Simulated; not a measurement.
**Molecular dynamics of K2NaMoO3F3**

input.yaml

```yaml
crystal:
  lattice:
    - [-6.086256, -6.086256, 0.0]
    - [6.086256, -6.086256, 0.0]
    - [0.0, 0.0, 8.759829]
  atoms:
    - { symbol: K, position: [0.20404374, 0.78438535, 0.8022625] }
    - { symbol: K, position: [0.28403596, 0.25170218, 0.2249091] }
    - { symbol: K, position: [0.24957479, 0.71457333, 0.2617211] }
    - { symbol: K, position: [0.28106909, 0.26815909, 0.72555601] }
    - { symbol: Na, position: [-0.02038865, 0.48891988, 0.48283926] }
    - { symbol: Na, position: [0.47966934, 0.54490708, 0.00492127] }
    - { symbol: Mo, position: [0.03425698, 0.49294768, 0.03072011] }
    - { symbol: Mo, position: [0.50536462, 0.50531474, 0.50953331] }
    - { symbol: O, position: [0.22679534, 0.5000909, 0.03367793] }
    - { symbol: O, position: [-0.02871063, 0.68219528, 1.09144354] }
    - { symbol: O, position: [0.31919674, 0.49532768, 0.4419932] }
    - { symbol: O, position: [0.48738024, 0.51486979, 0.70382797] }
    - { symbol: O, position: [0.71579776, 0.47169326, 0.50633037] }
    - { symbol: O, position: [-0.01818054, 0.29734667, 1.04025601] }
    - { symbol: F, position: [0.01459192, 0.23123, 0.52651134] }
    - { symbol: F, position: [-0.20349487, 0.52155292, 0.92655977] }
    - { symbol: F, position: [0.04649816, 0.53111133, -0.20514106] }
    - { symbol: F, position: [0.53691898, 0.51073624, 0.23795363] }
    - { symbol: F, position: [1.07341011, 0.47614857, 0.26972768] }
    - { symbol: F, position: [0.01352497, 0.7560866, 0.52338085] }
    - { symbol: K, position: [0.73381446, 0.26514682, 0.74866608] }
    - { symbol: K, position: [0.72469211, 0.76667008, 0.25316792] }
    - { symbol: K, position: [0.75418114, 0.23619845, 0.28046981] }
    - { symbol: K, position: [0.7456519, 0.71662177, 0.72988063] }
    - { symbol: Na, position: [0.4696282, -0.00643489, 0.52801202] }
    - { symbol: Na, position: [-0.03866212, -0.00657307, 0.04296949] }
    - { symbol: Mo, position: [0.49313963, 0.00698741, 0.00419015] }
    - { symbol: Mo, position: [-0.0173648, -0.00829735, 0.53234546] }
    - { symbol: O, position: [0.50185774, 0.00919349, 0.21269066] }
    - { symbol: O, position: [0.5312355, 0.20784686, 0.96619156] }
    - { symbol: O, position: [0.78197226, 0.0028215, 0.47523176] }
    - { symbol: O, position: [-0.05432827, -0.00265158, 0.72091527] }
    - { symbol: O, position: [0.18417008, -0.03396281, 0.51314775] }
    - { symbol: O, position: [0.48254914, 0.82190483, 0.94415023] }
    - { symbol: F, position: [0.50302882, 0.71791384, 0.50189709] }
    - { symbol: F, position: [0.51648387, 0.01047736, 0.74291005] }
    - { symbol: F, position: [0.71974459, -0.03278914, 0.04210591] }
    - { symbol: F, position: [0.02258046, -0.04039452, 0.27335274] }
    - { symbol: F, position: [0.25509783, 0.06746538, -0.02442133] }
    - { symbol: F, position: [0.49461816, 0.26160832, 0.46910877] }
basis:
  ecutwfc: 420.0
kpoints:
  mp_grid: { grid: [1, 1, 1] }
hamiltonian:
  xc: pbesol
scf:
  occupations: { method: fermi_dirac, width: 0.05 }
  lower_state_search: "off"
  convergence: { dr2_threshold: 0.001 }
  max_iter: 94
md:
  timestep: 1
  n_steps: 200
  ensemble: nve
  temperature: 1170.0
  initial_velocities: maxwell_boltzmann
  seed: 261125
```

Run as:

```bash
$ dft run input.yaml --threads 2 --pin off --max-ram 5120MiB --backend cpu --events-out ev --progress --plain --runs-dir out
```

It goes on from the last frame of an earlier run, with new velocities.

Output, in part (step lines):

```
md step     0: t =     0.00 fs  T =  1170.0 K  F+E_penalty+E_count = -53984.32391212 eV  E_kin = 5.898134 eV  conserved = -53978.42577837 eV  (6 SCF iters)
md step     1: t =     1.00 fs  T =  1183.2 K  F+E_penalty+E_count = -53984.39129616 eV  E_kin = 5.964718 eV  conserved = -53978.42657799 eV  (4 SCF iters)
md step     2: t =     2.00 fs  T =  1200.3 K  F+E_penalty+E_count = -53984.47835773 eV  E_kin = 6.051064 eV  conserved = -53978.42729324 eV  (5 SCF iters)
md step     3: t =     3.00 fs  T =  1218.6 K  F+E_penalty+E_count = -53984.57118856 eV  E_kin = 6.143061 eV  conserved = -53978.42812723 eV  (5 SCF iters)
md step     4: t =     4.00 fs  T =  1235.1 K  F+E_penalty+E_count = -53984.65528275 eV  E_kin = 6.226394 eV  conserved = -53978.42888840 eV  (5 SCF iters)
md step     5: t =     5.00 fs  T =  1247.4 K  F+E_penalty+E_count = -53984.71788869 eV  E_kin = 6.288367 eV  conserved = -53978.42952174 eV  (2 SCF iters)
md step     6: t =     6.00 fs  T =  1253.6 K  F+E_penalty+E_count = -53984.74909208 eV  E_kin = 6.319470 eV  conserved = -53978.42962200 eV  (2 SCF iters)
md step     7: t =     7.00 fs  T =  1252.6 K  F+E_penalty+E_count = -53984.74335658 eV  E_kin = 6.314423 eV  conserved = -53978.42893407 eV  (2 SCF iters)
[... lines left out ...]
```

The steps, from the saved trajectory:

```tsv
time (fs)	T (K)	potential energy less start (eV)	conserved less start (meV/atom)
0.0	1170	0.000	0.00
6.0	1254	-0.425	-0.10
12.0	1158	0.062	-0.02
18.0	1043	0.639	0.01
24.0	1099	0.356	0.01
30.0	1166	0.019	-0.03
36.0	1114	0.285	0.00
42.0	1086	0.423	0.05
48.0	1147	0.114	-0.01
54.0	1115	0.278	0.05
60.0	1026	0.726	0.07
66.0	943	1.147	0.09
72.0	922	1.252	0.10
78.0	984	0.940	0.06
84.0	1038	0.668	0.07
90.0	1051	0.601	0.09
96.0	1068	0.516	0.10
102.0	1073	0.494	0.10
108.0	1005	0.836	0.13
114.0	980	0.964	0.14
120.0	1014	0.792	0.08
126.0	946	1.136	0.16
132.0	972	1.007	0.16
138.0	1053	0.593	0.12
144.0	1032	0.703	0.16
150.0	993	0.899	0.16
156.0	1022	0.750	0.15
162.0	1045	0.637	0.17
168.0	1034	0.692	0.17
174.0	1082	0.454	0.21
180.0	1191	-0.100	0.13
186.0	1182	-0.055	0.19
192.0	1117	0.273	0.16
198.0	954	1.097	0.25
```

The run went to its last step. The conserved energy stayed within 0.25 meV per atom of its start (net change 0.25 meV per atom), so the integration is sound. A run of 0.2 ps of so small a system gives no equilibrium averages. The SCF threshold is loose, so the forces are noisy. Limits of this set-up: coarse k mesh.

Mean squared displacements from the first frame to the last, about the centre of mass: K 0.52 Å², Na 0.53 Å², Mo 0.21 Å², O 0.66 Å², F 0.68 Å².

Last frame:

```xyz
40
Lattice="-6.0863 -6.0863 0.0000 6.0863 -6.0863 0.0000 0.0000 0.0000 8.7598" Properties=species:S:1:pos:R:3
K 2.729 -6.070 6.202
K -0.069 -3.016 2.506
K 2.716 -6.066 2.162
K 0.240 -2.595 7.091
Na 3.790 -3.026 4.344
Na -0.012 -5.765 0.487
Mo 3.181 -3.401 -0.237
Mo -0.479 -6.018 4.661
O 2.289 -4.859 -0.375
O 4.840 -3.982 7.962
O 0.938 -4.879 4.652
O -0.619 -6.143 6.485
O -1.473 -7.352 3.852
O 2.102 -1.900 8.698
F 1.567 -1.468 4.222
F 4.650 -1.865 9.236
F 3.007 -2.854 -2.100
F -0.117 -5.567 2.574
F -2.512 -10.048 1.622
F 4.379 -4.992 4.659
K -3.101 -5.923 7.078
K 0.012 -9.095 2.084
K -2.868 -6.116 2.001
K 0.419 -9.132 6.602
Na -3.644 -3.260 4.671
Na -0.182 0.190 0.063
Mo -2.900 -2.959 0.243
Mo 0.065 -0.034 4.601
O -2.471 -2.806 1.936
O -1.997 -4.479 8.688
O -5.204 -4.609 4.301
O 0.040 -0.258 6.275
O -1.374 -0.989 4.038
O 1.551 -8.048 8.929
F 0.949 -7.706 4.568
F -2.825 -2.712 6.647
F -4.475 -4.221 0.200
F 0.571 -0.332 2.345
F -1.442 -1.290 -0.101
F -2.028 -4.835 4.520
```

Time of the run: 8.6 min on 2 threads of Arm Neoverse V1, on a shared host, peak memory 0.77 GiB.
